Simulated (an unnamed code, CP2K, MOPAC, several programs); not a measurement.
Energy against volume for a 10-atom cell of KRb2BiF6 started from a crystallographic database, at fixed shape and fractional coordinates, computed by several methods (PBE and r2SCAN, where shown, with plane waves in the unnamed code); the cell shown is that of r2SCAN. With free coordinates or axes held, a curve is too stiff, and on another method's shape its minimum isn't the method's own volume. Space group Fm-3m (No. 225), cubic; a = 9.489 Å in the conventional setting, 21.36 Å³ an atom. K is surrounded by 6 F at 2.50 Å; Rb is surrounded by 12 F at 3.36 Å; Bi is surrounded by 6 F at 2.25 Å; F is surrounded by 1 Bi at 2.25 Å and 1 K at 2.50 Å and 4 Rb at 3.36 Å. Calculated for a static, non-magnetic cell. Energies count from each curve's lowest point; fits are third-order Birch-Murnaghan.

```
K Rb Bi F
1.0
     0.00000    4.74430    4.74430
     4.74430    0.00000    4.74430
     4.74430    4.74430    0.00000
K Rb Bi F
1 2 1 6
Direct
  0.50000 0.50000 0.50000
  0.25000 0.25000 0.25000
  0.75000 0.75000 0.75000
  0.00000 0.00000 0.00000
  0.76334 0.23666 0.23666
  0.23666 0.76334 0.23666
  0.23666 0.76334 0.76334
  0.76334 0.23666 0.76334
  0.23666 0.23666 0.76334
  0.76334 0.76334 0.23666
```

PM7 (MOPAC), on the shape of the cell shown, as a cluster of 40 atoms at the zone centre:
```tsv
V (Å³/atom)	E (meV/atom)
18.794	0.00
20.076	98.64
21.357	203.25
22.639	307.66
23.920	413.01
```
The lowest point is an end point, so the minimum isn't bracketed.

r2SCAN, on the shape of its own relaxed cell:
```
V (Å³/atom)  E (meV/atom)
     20.076         12.53
     20.717          2.96
     21.357          0.00
     21.998          2.62
     22.639          9.93
```
V₀ = 21.36 Å³ an atom and B₀ = 46 GPa.

PBE/SZV (CP2K), on the shape of the cell shown:
```
V (Å³/atom)  E (meV/atom)
     18.794        198.69
     20.076         98.43
     21.357         38.75
     22.639          8.34
     23.920          0.00
```
The lowest point is an end point, so the minimum isn't bracketed.

light PBE (260 eV, its own mesh), on the shape of the cell shown:

| V (Å³/atom) | E (meV/atom) |
| --- | --- |
| 19.649 | 41.07 |
| 20.503 | 66.75 |
| 21.357 | 0.00 |
| 22.212 | 57.29 |
| 23.066 | 80.16 |
| 23.920 | 85.27 |

The points scatter about a smooth fit, as a low cutoff and a light mesh can make them, so no fit is quoted.

PBE, on the shape of its own relaxed cell:
```
V (Å³/atom)  E (meV/atom)
     21.161         11.44
     21.837          2.84
     22.512          0.00
     23.187          2.31
     23.863          8.70
```
V₀ = 22.53 Å³ an atom and B₀ = 39 GPa.

Wall time of the runs, where recorded: PBE single point in the unnamed code (11 runs, 10 atoms), 0.83 to 2.8 s each on 2 threads; r2SCAN single point in the unnamed code (5 runs, 10 atoms), 6.2 to 7.9 s each on 2 threads. They ran on Arm Neoverse V1. The times give a sense of scale, and aren't a controlled comparison. The hosts were shared with other jobs. The unnamed code was a development build.
